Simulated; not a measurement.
# Co3W: scans of the energy surface, part 3 of 4

This session takes Co3W and sets out to relax the cell and disturb the structure and relax it again.

DFT PBEsol, scalar-relativistic, plane waves, PAW.

### Step 5. The reference: the undisturbed cell on the scan's mesh

input.yaml reads:

```yaml
crystal:
  lattice:
    - [5.0457206186, 0.0, 0.0]
    - [-2.5228603093, 4.3697222361, 0.0]
    - [0.0, 0.0, 4.0450818378]
  atoms:
    - { symbol: Co, position: [0.8382398523, 0.6764797046, 0.25], spin: 0.35 }
    - { symbol: Co, position: [0.1617601477, 0.8382398523, 0.75], spin: 0.35 }
    - { symbol: Co, position: [0.3235202954, 0.1617601477, 0.25], spin: 0.35 }
    - { symbol: Co, position: [0.1617601477, 0.3235202954, 0.75], spin: 0.35 }
    - { symbol: Co, position: [0.8382398523, 0.1617601477, 0.25], spin: 0.35 }
    - { symbol: Co, position: [0.6764797046, 0.8382398523, 0.75], spin: 0.35 }
    - { symbol: W, position: [0.3333333333, 0.6666666667, 0.25] }
    - { symbol: W, position: [0.6666666667, 0.3333333333, 0.75] }
basis:
  ecutwfc: 420
kpoints:
  mp_grid: { grid: [12, 12, 8] }
hamiltonian:
  xc: pbesol
scf:
  occupations: { method: gaussian, width: 0.15 }
output:
  forces: true
  stress: true
  eigenvalues: true
  populations: true
magnetization:
  spin_polarized: true
```

The run is started by

```console
dft run input.yaml --threads 2 --pin off --max-ram 5120MiB --backend cpu --events-out ev --progress --plain --runs-dir out
```

Log:

```text
Warning: RAYON_NUM_THREADS=2 ignored (pool sized by the plan → 2); use --threads N
Engine: dft, x86_64-unknown-linux-gnu
Pseudopotentials: kind: paw
Pseudopotential: Co, paw, valence charge 17, recommended cutoff 420 eV (normal), Co.paw
Pseudopotential: W, paw, valence charge 14, recommended cutoff 420 eV (normal), W.paw
Functional definition: PBEsol
  exchange = pbesol_x
  correlation = pbesol_c
Crystal: 8 atoms, lattice volume = 89.188 Å³
Basis set: ecut = 420 eV, 1723 PW (Γ), exchange–correlation on 72×72×60 points (8 copies of the dense FFT grid, shifted against one another)
Bands: 80, of which v1, the nominal top of the filled ones, is band 65 counted from 1 (64 counted from 0)
Symmetry: 24 space group operations
Space group: P63/mmc (ITA 194), of the structure as read, at distance tolerance 4.5e-5 Å
Magnetic group: BNS 194.263 (UNI 1493), of the structure as read, at distance tolerance 4.5e-5 Å
k-points: 95 of 1152
Non-local potential: Co, projectors of the file, l = 0: 3, l = 1: 2, l = 2: 3, l = 3: 1
Non-local potential: W, projectors of the file, l = 0: 3, l = 1: 2, l = 2: 2, l = 3: 1
PAW form: soft (Blöchl's): semilocal exchange-correlation on the pseudo side does not see the compensation charge
PAW frozen core: Co, regenerated for the run's functional, and the local potential with it (the file was generated under x = pbe(κ = 0.804, μ = 0.2195149727645171), c = pbe(β = 0.06672455060314922))
PAW frozen core: W, regenerated for the run's functional, and the local potential with it (the file was generated under x = pbe(κ = 0.804, μ = 0.2195149727645171), c = pbe(β = 0.06672455060314922))
PAW one-centre angular grid: Co, 590 points (default); XC on 64 Gauss nodes
PAW one-centre angular grid: W, 590 points (default); XC on 64 Gauss nodes
Initial density: superposition of atomic densities (chi_scale 0.1, normalization cell)
Starting moments: Σ|m| = 2.1 μB on 6 of 8 sites
Initial wavefunctions: pseudopotential atomic-orbital guess
Functional: x = pbesol(κ = 0.804, μ = 0.12345679012345678), c = pbesol(β = 0.046)
SCF iter   1: F=—  HF=-51070.983316 eV  |F-HF|=—  |Δ(HF+E_count)|=         —  Δρ=1.03e-1 (↑1.03e-1 ↓5.67e-2)  dr2=1.24e1  dr2_m=5.66e-1  M=0.556 μB ∫|m|=0.771 μB  β_m=0.30  ethr=3.10e-3  ⟨swp⟩=5.1  Hψ=44527  notcnv=0  defer=8
Mixer restart at iter 1: flushing history
preconditioner: auto → Kerker (q_TF=auto, 2.905 Å⁻¹)  [metal: Δε(μ)=0.002 eV  Ē_g=5.618 eV  σ=0.150 eV  W_gap=0.01  n_scr=32 (ndim 8)  ℏωp=31.9 eV  f_vac=0.000  D(μ)=7.21/eV (n_scr^D=82)]
spin=Collinear: Kerker preconditioning applied to the charge; magnetization (m = ρ↑ − ρ↓) channel mixes plain (no charge-response kernel on spin).
SCF iter   2: F=—  HF=-51065.695018 eV  |F-HF|=—  |Δ(HF+E_count)|=    5.29e0  Δρ=2.89e-2 (↑2.89e-2 ↓2.71e-2)  dr2=2.44e0  dr2_m=1.60e-1  M=0.715 μB ∫|m|=1.000 μB  β_m=0.33  ethr=3.10e-3  ⟨swp⟩=2.0  Hψ=25248  notcnv=0  defer=840
SCF iter   3: F=—  HF=-51068.089122 eV  |F-HF|=—  |Δ(HF+E_count)|=    2.39e0  Δρ=2.48e-2 (↑1.93e-2 ↓2.48e-2)  dr2=2.25e0  dr2_m=5.18e-2  M=0.772 μB ∫|m|=1.087 μB  β_m=0.66  ethr=1.88e-3  ⟨swp⟩=2.0  Hψ=18046  notcnv=0  defer=887
SCF iter   4: F=—  HF=-51072.203847 eV  |F-HF|=—  |Δ(HF+E_count)|=    4.11e0  Δρ=2.47e-2 (↑2.47e-2 ↓1.54e-2)  dr2=1.56e0  dr2_m=2.01e-2  M=0.991 μB ∫|m|=1.416 μB  β_m=0.76  ethr=1.73e-3  ⟨swp⟩=3.0  Hψ=25509  notcnv=0  defer=887
SCF iter   5: F=—  HF=-51072.219619 eV  |F-HF|=—  |Δ(HF+E_count)|=   1.58e-2  Δρ=6.45e-3 (↑3.81e-3 ↓6.45e-3)  dr2=3.97e-2  dr2_m=1.73e-3  M=1.042 μB ∫|m|=1.530 μB  β_m=0.88  ethr=1.20e-3  ⟨swp⟩=2.4  Hψ=22937  notcnv=0  defer=970
SCF iter   6: F=—  HF=-51072.217820 eV  |F-HF|=—  |Δ(HF+E_count)|=   1.80e-3  Δρ=2.14e-3 (↑2.14e-3 ↓1.86e-3)  dr2=7.71e-4  dr2_m=3.11e-3  M=1.103 μB ∫|m|=1.636 μB  β_m=0.94  ethr=3.05e-5  ⟨swp⟩=2.0  Hψ=22360  notcnv=0  defer=970
SCF iter   7: F=—  HF=-51072.218239 eV  |F-HF|=—  |Δ(HF+E_count)|=   4.19e-4  Δρ=3.81e-3 (↑3.81e-3 ↓1.27e-3)  dr2=1.69e-2  dr2_m=1.44e-3  M=1.157 μB ∫|m|=1.726 μB  β_m=0.94  ethr=5.93e-7  ⟨swp⟩=2.3  Hψ=27860  notcnv=0  defer=970
SCF iter   8: F=—  HF=-51072.217783 eV  |F-HF|=—  |Δ(HF+E_count)|=   4.55e-4  Δρ=5.06e-4 (↑2.24e-4 ↓5.06e-4)  dr2=3.36e-4  dr2_m=1.72e-5  M=1.199 μB ∫|m|=1.805 μB  β_m=0.95  ethr=5.93e-7  ⟨swp⟩=2.4  Hψ=28140  notcnv=0  defer=970
SCF iter   9: F=—  HF=-51072.217753 eV  |F-HF|=—  |Δ(HF+E_count)|=   3.02e-5  Δρ=1.73e-4 (↑1.27e-4 ↓1.73e-4)  dr2=6.75e-5  dr2_m=4.53e-7  M=1.209 μB ∫|m|=1.824 μB  β_m=0.98  ethr=2.58e-7  ⟨swp⟩=1.1  Hψ=15229  notcnv=0  defer=970
SCF iter  10: F=—  HF=-51072.217746 eV  |F-HF|=—  |Δ(HF+E_count)|=   6.79e-6  Δρ=2.57e-5 (↑2.57e-5 ↓8.94e-6)  dr2=6.78e-7  dr2_m=8.04e-8  M=1.212 μB ∫|m|=1.830 μB  β_m=0.98  ethr=5.19e-8  ⟨swp⟩=1.7  Hψ=17418  notcnv=0  defer=970
SCF iter  11: F=—  HF=-51072.217746 eV  |F-HF|=—  |Δ(HF+E_count)|=   3.20e-8  Δρ=6.67e-6 (↑6.67e-6 ↓3.29e-6)  dr2=6.15e-8  dr2_m=3.03e-9  M=1.213 μB ∫|m|=1.830 μB  β_m=0.99  ethr=5.22e-10  ⟨swp⟩=2.0  Hψ=21352  notcnv=0  defer=970
SCF iter  12: F=-51072.217746 eV  HF=-51072.217746 eV  |F-HF|=3.93e-8  |Δ(HF+E_count)|=   4.05e-9  Δρ=3.91e-6 (↑3.91e-6 ↓3.47e-6)  dr2=4.26e-8  dr2_m=4.38e-11  M=1.213 μB ∫|m|=1.831 μB  ethr=4.73e-11  ⟨swp⟩=8.9  Hψ=56325  notcnv=0
SCF 1 converged in 12 iterations: F = -51072.217746 eV  dr2 = 4.26e-8
SCF converged after 12 iterations
Magnetization: 1.2127 μB (65.6063 up, 64.3937 down)
Absolute magnetization: 1.8313 μB (∫|ρ↑−ρ↓|, with the PAW one-centre terms)
Spin contamination: 0.0242 ħ² per cell (⟨S²⟩ above its minimum at these occupations)
Per-site moments (μB) at R_I (Å): [(0.25176074448213376, 1.0100431842398634), (0.2517607444821342, 1.0100431842398634), (0.2517607444821341, 1.0100431842398634), (0.2517607444821337, 1.0100431842398634), (0.25176074448213404, 1.0100431842398634), (0.25176074448213426, 1.0100431842398634), (-0.07702204672262476, 1.0385694166403048), (-0.07702204672262516, 1.0385694166403046)]
Free energy (F): -51072.217746 eV
Harris-Foulkes:  -51072.217746 eV  (|F-HF|=3.93e-8)
Internal energy: -51072.144961 eV  (E = F + TS)
E sigma→0 (E₀):  -51072.181354 eV
Entropy (-TS):   -0.072785 eV (-9.098 meV/atom)
Fermi energy:    21.717934 eV
--- Per-component energies (eV) ---
  E_band       = -1346.934786
  E_kinetic    = 3649.916345
  E_local      = -18206.266847  (includes V_loc(G=0)·N_el)
  E_nonlocal   = 2728.921074
  E_hartree    = 7685.965603
  E_xc         = -1486.589456
  E_vxc        = -1717.272073  (∫ρ·V_xc dr)
  E_paw        = -25764.231976  (= ΣΔE_a)
  E_vpaw       = -3174.194858  (= ΣTr[D̂ρ^β])
  E_aug_tail   = 0.000253  (compensation charges beyond the density's cutoff)
  E_ewald      = -19681.434057
  E_core_change = 1.574100  (= ΣΔE_core)
  E_smearing   = -0.072785  (= −TS)
  E_closure    = -0.000000  (closes the sum)
  Σ components = -51072.217746   (vs F -51072.217746, Δ=0.00e0)
--- Forces (eV/Å), atoms counted from 1 ---
  atom   1  Co     0.00000000     0.01979581     0.00000000
  atom   2  Co    -0.01714367     0.00989790     0.00000000
  atom   3  Co    -0.01714367    -0.00989790     0.00000000
  atom   4  Co    -0.00000000    -0.01979581     0.00000000
  atom   5  Co     0.01714367    -0.00989790     0.00000000
  atom   6  Co     0.01714367     0.00989790     0.00000000
  atom   7  W      0.00000000     0.00000000     0.00000000
  atom   8  W      0.00000000    -0.00000000     0.00000000
  max |Σ_I F_I| component: 1.39e-17 eV/Å
--- Stress (GPa, compression-positive) ---
       -0.077016      -0.000000       0.000000
        0.000000      -0.077016       0.000000
        0.000000       0.000000      -0.253773
  P = ⅓ Tr σ = -0.1359 GPa (-1.359 kbar)
--- Band table (eV; the first three rows and the last of 190) ---
  k-point 0 ↑: bands = ["-73.2065", "-73.1704", "-73.1704", "-73.1642", "-73.1497", "-73.1497", "-52.3803", "-52.3755", "-36.7431", "-36.7069", "-36.6848", "-36.6848", "-36.6573", "-36.6573", "-36.6535", "-36.6535", "-36.6516", "-36.6119", "-36.5327", "-36.5327", "-36.5279", "-36.4938", "-36.4777", "-36.4777", "-36.4726", "-36.4726", "-16.6824", "-16.6824", "-16.6301", "-16.6301", "-16.6272", "-16.5768", "12.0917", "16.0040", "16.5123", "16.5123", "16.5358", "16.5358", "16.8118", "16.8118", "17.0208", "17.1069", "17.7959", "19.1058", "19.3319", "19.6031", "19.6031", "19.7006", "19.7006", "19.7011", "19.7011", "19.7127", "19.7127", "19.8611", "20.1205", "20.1651", "20.1651", "20.1769", "20.1769", "20.5899", "20.5993", "20.5993", "21.6462", "21.7798", "21.8129", "21.9527", "22.8750", "22.8750", "23.0680", "23.0680", "23.2358", "23.2358", "23.9102", "23.9102", "25.6785", "25.6785", "26.3571", "26.9729", "27.3796", "27.3796"]
  k-point 1 ↑: bands = ["-73.2049", "-73.1696", "-73.1696", "-73.1658", "-73.1505", "-73.1505", "-52.3801", "-52.3757", "-36.7371", "-36.7070", "-36.7014", "-36.7014", "-36.6654", "-36.6654", "-36.6501", "-36.6311", "-36.6311", "-36.6087", "-36.5311", "-36.5302", "-36.5302", "-36.5011", "-36.4776", "-36.4776", "-36.4730", "-36.4730", "-16.6800", "-16.6800", "-16.6317", "-16.6317", "-16.6273", "-16.5810", "12.2737", "15.9937", "16.1545", "16.1545", "16.5480", "16.5480", "16.9819", "17.1014", "17.3167", "17.3167", "18.0507", "18.7229", "18.7956", "18.7956", "19.4060", "19.6537", "19.6537", "19.7328", "19.7474", "19.7474", "20.0813", "20.0813", "20.1444", "20.1444", "20.5757", "20.6693", "20.6693", "20.7080", "20.7108", "20.7108", "21.4217", "21.6260", "21.6847", "21.8070", "22.8445", "22.8445", "23.0686", "23.0686", "23.2753", "23.2753", "23.6902", "23.6902", "25.4296", "25.4296", "26.1335", "27.1592", "27.2862", "27.2862"]
  k-point 2 ↑: bands = ["-73.2003", "-73.1704", "-73.1674", "-73.1674", "-73.1528", "-73.1528", "-52.3796", "-52.3763", "-36.7234", "-36.7188", "-36.7188", "-36.7070", "-36.6845", "-36.6845", "-36.6427", "-36.5996", "-36.5972", "-36.5972", "-36.5402", "-36.5268", "-36.5268", "-36.5220", "-36.4776", "-36.4776", "-36.4740", "-36.4740", "-16.6733", "-16.6733", "-16.6362", "-16.6362", "-16.6269", "-16.5916", "12.8005", "15.8820", "15.8856", "15.8856", "16.5119", "16.5119", "16.8388", "17.2949", "17.9276", "17.9276", "18.1807", "18.1807", "18.2020", "18.4522", "19.5626", "19.5836", "19.5836", "19.6226", "19.9289", "19.9289", "20.0337", "20.0337", "20.1640", "20.1640", "20.2994", "20.8016", "20.9274", "20.9274", "21.3218", "21.4578", "21.4578", "21.6700", "21.6793", "21.7902", "22.7194", "22.7194", "23.0092", "23.0092", "23.2471", "23.2471", "23.4336", "23.4336", "24.8778", "24.8778", "25.4299", "26.9317", "26.9346", "26.9346"]
  k-point 94 ↓: bands = ["-72.8699", "-72.8699", "-72.8609", "-72.8609", "-72.8527", "-72.8527", "-52.4200", "-52.4200", "-36.4091", "-36.4091", "-36.4004", "-36.4004", "-36.3685", "-36.3685", "-36.2993", "-36.2993", "-36.2571", "-36.2571", "-36.2511", "-36.2511", "-36.2482", "-36.2482", "-36.2317", "-36.2317", "-36.1848", "-36.1848", "-16.7391", "-16.7391", "-16.7216", "-16.7216", "-16.6522", "-16.6522", "16.1133", "16.1133", "16.4141", "16.4141", "16.9779", "16.9779", "17.9457", "17.9457", "18.1816", "18.1816", "18.7217", "18.7217", "18.7882", "18.7882", "18.9122", "18.9122", "19.2499", "19.2499", "19.4165", "19.4165", "19.4174", "19.4174", "19.6867", "19.6867", "20.7068", "20.7068", "20.7107", "20.7107", "20.7432", "20.7432", "20.9088", "20.9088", "21.8836", "21.8836", "22.4719", "22.4719", "22.6134", "22.6134", "23.1895", "23.1895", "23.7431", "23.7431", "24.3673", "24.3673", "24.5593", "24.5593", "29.4895", "29.4895"]
--- Löwdin populations: 8 sites ---
  site symbol       q [e]    m [muB]
     0     Co     16.7711     0.2533
     1     Co     16.7711     0.2533
     2     Co     16.7711     0.2533
     3     Co     16.7711     0.2533
     4     Co     16.7711     0.2533
     5     Co     16.7711     0.2533
     6      W     13.9421    -0.1243
     7      W     13.9421    -0.1243
  spilling = 0.011456 (of n_electrons = 130.000000)
```

Wall time 45 s (2 threads of Intel Xeon 6975P-C (Granite Rapids), shared host); peak memory 1.2 GiB.

Per atom:

```
atom  moment in the atom's sphere (μB)  Löwdin electrons
 Co1                              0.25             16.77
 Co2                              0.25             16.77
 Co3                              0.25             16.77
 Co4                              0.25             16.77
 Co5                              0.25             16.77
 Co6                              0.25             16.77
  W7                             -0.08             13.94
  W8                             -0.08             13.94
```

The Löwdin counts miss 1.49 of the 130 electrons, which the atomic orbitals do not span, so they are no charges.

Reference values: F = -51072.2177 eV; pressure -0.14 GPa; largest force 0.020 eV/Å; gap on the mesh none (metal).

### Step 6. The disturbance

Atom 6 moved 0.75 Å. Displacements in the unstrained cell, with the mean shift removed:

```csv
atom,ux (Å),uy (Å),uz (Å)
Co1,-0.037,0.084,0.019
Co2,-0.037,0.084,0.019
Co3,-0.037,0.084,0.019
Co4,-0.037,0.084,0.019
Co5,-0.037,0.084,0.019
Co6,0.258,-0.589,-0.131
W7,-0.037,0.084,0.019
W8,-0.037,0.084,0.019
```

### Step 7. The disturbed cell, one point

input.yaml reads:

```yaml
crystal:
  lattice:
    - [5.0457206186, 0.0, 0.0]
    - [-2.5228603093, 4.3697222361, 0.0]
    - [0.0, 0.0, 4.0450818378]
  atoms:
    - { symbol: Co, position: [0.8405526069, 0.6957317726, 0.2546261373], spin: 0.35 }
    - { symbol: Co, position: [0.1640729023, 0.8574919203, 0.7546261373], spin: 0.35 }
    - { symbol: Co, position: [0.32583305, 0.1810122157, 0.2546261373], spin: 0.35 }
    - { symbol: Co, position: [0.1640729023, 0.3427723634, 0.7546261373], spin: 0.35 }
    - { symbol: Co, position: [0.8405526069, 0.1810122157, 0.2546261373], spin: 0.35 }
    - { symbol: Co, position: [0.6602904225, 0.7034753761, 0.7176170388], spin: 0.35 }
    - { symbol: W, position: [0.3356460879, 0.6859187347, 0.2546261373] }
    - { symbol: W, position: [0.6689794213, 0.3525854014, 0.7546261373] }
basis:
  ecutwfc: 420
kpoints:
  mp_grid: { grid: [12, 12, 8] }
hamiltonian:
  xc: pbesol
scf:
  occupations: { method: gaussian, width: 0.15 }
output:
  forces: true
  stress: true
  eigenvalues: true
  populations: true
magnetization:
  spin_polarized: true
```

The run is started by

```console
dft run input.yaml --threads 2 --pin off --max-ram 5120MiB --backend cpu --events-out ev --progress --plain --runs-dir out
```

Log:

```text
Warning: RAYON_NUM_THREADS=2 ignored (pool sized by the plan → 2); use --threads N
Engine: dft, x86_64-unknown-linux-gnu
Pseudopotentials: kind: paw
Pseudopotential: Co, paw, valence charge 17, recommended cutoff 420 eV (normal), Co.paw
Pseudopotential: W, paw, valence charge 14, recommended cutoff 420 eV (normal), W.paw
Functional definition: PBEsol
  exchange = pbesol_x
  correlation = pbesol_c
Crystal: 8 atoms, lattice volume = 89.188 Å³
Basis set: ecut = 420 eV, 1723 PW (Γ), exchange–correlation on 72×72×60 points (8 copies of the dense FFT grid, shifted against one another)
Bands: 80, of which v1, the nominal top of the filled ones, is band 65 counted from 1 (64 counted from 0)
Symmetry: 1 space group operations
Space group: P1 (ITA 1), of the structure as read, at distance tolerance 4.5e-5 Å
Magnetic group: BNS 1.1 (UNI 1), of the structure as read, at distance tolerance 4.5e-5 Å
k-points: 580 of 1152 (time reversal used)
Non-local potential: Co, projectors of the file, l = 0: 3, l = 1: 2, l = 2: 3, l = 3: 1
Non-local potential: W, projectors of the file, l = 0: 3, l = 1: 2, l = 2: 2, l = 3: 1
PAW form: soft (Blöchl's): semilocal exchange-correlation on the pseudo side does not see the compensation charge
PAW frozen core: Co, regenerated for the run's functional, and the local potential with it (the file was generated under x = pbe(κ = 0.804, μ = 0.2195149727645171), c = pbe(β = 0.06672455060314922))
PAW frozen core: W, regenerated for the run's functional, and the local potential with it (the file was generated under x = pbe(κ = 0.804, μ = 0.2195149727645171), c = pbe(β = 0.06672455060314922))
PAW one-centre angular grid: Co, 590 points (default); XC on 64 Gauss nodes
PAW one-centre angular grid: W, 590 points (default); XC on 64 Gauss nodes
Initial density: superposition of atomic densities (chi_scale 0.1, normalization cell)
Starting moments: Σ|m| = 2.1 μB on 6 of 8 sites
Initial wavefunctions: pseudopotential atomic-orbital guess
Functional: x = pbesol(κ = 0.804, μ = 0.12345679012345678), c = pbesol(β = 0.046)
SCF iter   1: F=—  HF=-51063.523676 eV  |F-HF|=—  |Δ(HF+E_count)|=         —  Δρ=9.88e-2 (↑9.88e-2 ↓5.93e-2)  dr2=1.35e1  dr2_m=5.00e-1  M=0.728 μB ∫|m|=0.929 μB  β_m=0.30  ethr=3.10e-3  ⟨swp⟩=6.2  Hψ=311944  notcnv=0  defer=12
Mixer restart at iter 1: flushing history
preconditioner: auto → Kerker (q_TF=auto, 2.905 Å⁻¹)  [metal: Δε(μ)=0.000 eV  Ē_g=5.800 eV  σ=0.150 eV  W_gap=0.00  n_scr=32 (ndim 8)  ℏωp=31.9 eV  f_vac=0.000  D(μ)=8.22/eV (n_scr^D=94)]
spin=Collinear: Kerker preconditioning applied to the charge; magnetization (m = ρ↑ − ρ↓) channel mixes plain (no charge-response kernel on spin).
SCF iter   2: F=—  HF=-51058.445645 eV  |F-HF|=—  |Δ(HF+E_count)|=    5.08e0  Δρ=3.24e-2 (↑2.88e-2 ↓3.24e-2)  dr2=3.00e0  dr2_m=2.17e-1  M=0.834 μB ∫|m|=1.070 μB  β_m=0.32  ethr=3.10e-3  ⟨swp⟩=2.0  Hψ=151009  notcnv=0  defer=5526
SCF iter   3: F=—  HF=-51061.817389 eV  |F-HF|=—  |Δ(HF+E_count)|=    3.37e0  Δρ=3.15e-2 (↑2.12e-2 ↓3.15e-2)  dr2=2.93e0  dr2_m=1.20e-1  M=0.791 μB ∫|m|=1.037 μB  β_m=0.54  ethr=2.31e-3  ⟨swp⟩=2.0  Hψ=105731  notcnv=0  defer=5525
SCF iter   4: F=—  HF=-51066.955810 eV  |F-HF|=—  |Δ(HF+E_count)|=    5.14e0  Δρ=2.21e-2 (↑1.62e-2 ↓2.21e-2)  dr2=1.77e0  dr2_m=1.20e-2  M=0.674 μB ∫|m|=0.927 μB  β_m=0.71  ethr=2.25e-3  ⟨swp⟩=3.0  Hψ=151231  notcnv=0  defer=5525
SCF iter   5: F=—  HF=-51067.362715 eV  |F-HF|=—  |Δ(HF+E_count)|=   4.07e-1  Δρ=1.41e-2 (↑1.41e-2 ↓1.36e-2)  dr2=3.78e-1  dr2_m=5.02e-3  M=0.515 μB ∫|m|=0.737 μB  β_m=0.64  ethr=1.36e-3  ⟨swp⟩=3.0  Hψ=157214  notcnv=0  defer=5535
SCF iter   6: F=—  HF=-51067.381844 eV  |F-HF|=—  |Δ(HF+E_count)|=   1.91e-2  Δρ=9.06e-3 (↑9.06e-3 ↓5.38e-3)  dr2=9.84e-2  dr2_m=4.71e-3  M=0.498 μB ∫|m|=0.714 μB  β_m=0.82  ethr=2.91e-4  ⟨swp⟩=2.0  Hψ=140970  notcnv=0  defer=5535
SCF iter   7: F=—  HF=-51067.388449 eV  |F-HF|=—  |Δ(HF+E_count)|=   6.60e-3  Δρ=2.94e-3 (↑2.94e-3 ↓2.38e-3)  dr2=1.19e-2  dr2_m=2.59e-3  M=0.440 μB ∫|m|=0.631 μB  β_m=0.91  ethr=7.57e-5  ⟨swp⟩=2.1  Hψ=171802  notcnv=0  defer=5535
```

It took 3 min on 2 threads of Intel Xeon 6975P-C (Granite Rapids), shared host.

Time ran out before the run ended; nothing from it is used below.

### Step 8. Breaking the symmetry

All atoms moved at random, sigma 0.15 Å a component. Displacements in the unstrained cell, with the mean shift removed:

| atom | ux (Å) | uy (Å) | uz (Å) |
| --- | --- | --- | --- |
| Co1 | 0.084 | 0.172 | -0.184 |
| Co2 | 0.245 | 0.272 | -0.078 |
| Co3 | -0.056 | -0.068 | 0.118 |
| Co4 | -0.048 | 0.089 | -0.038 |
| Co5 | -0.079 | 0.015 | 0.048 |
| Co6 | -0.216 | -0.203 | 0.029 |
| W7 | -0.028 | -0.095 | 0.080 |
| W8 | 0.099 | -0.181 | 0.025 |

[end of part 3 of 4]
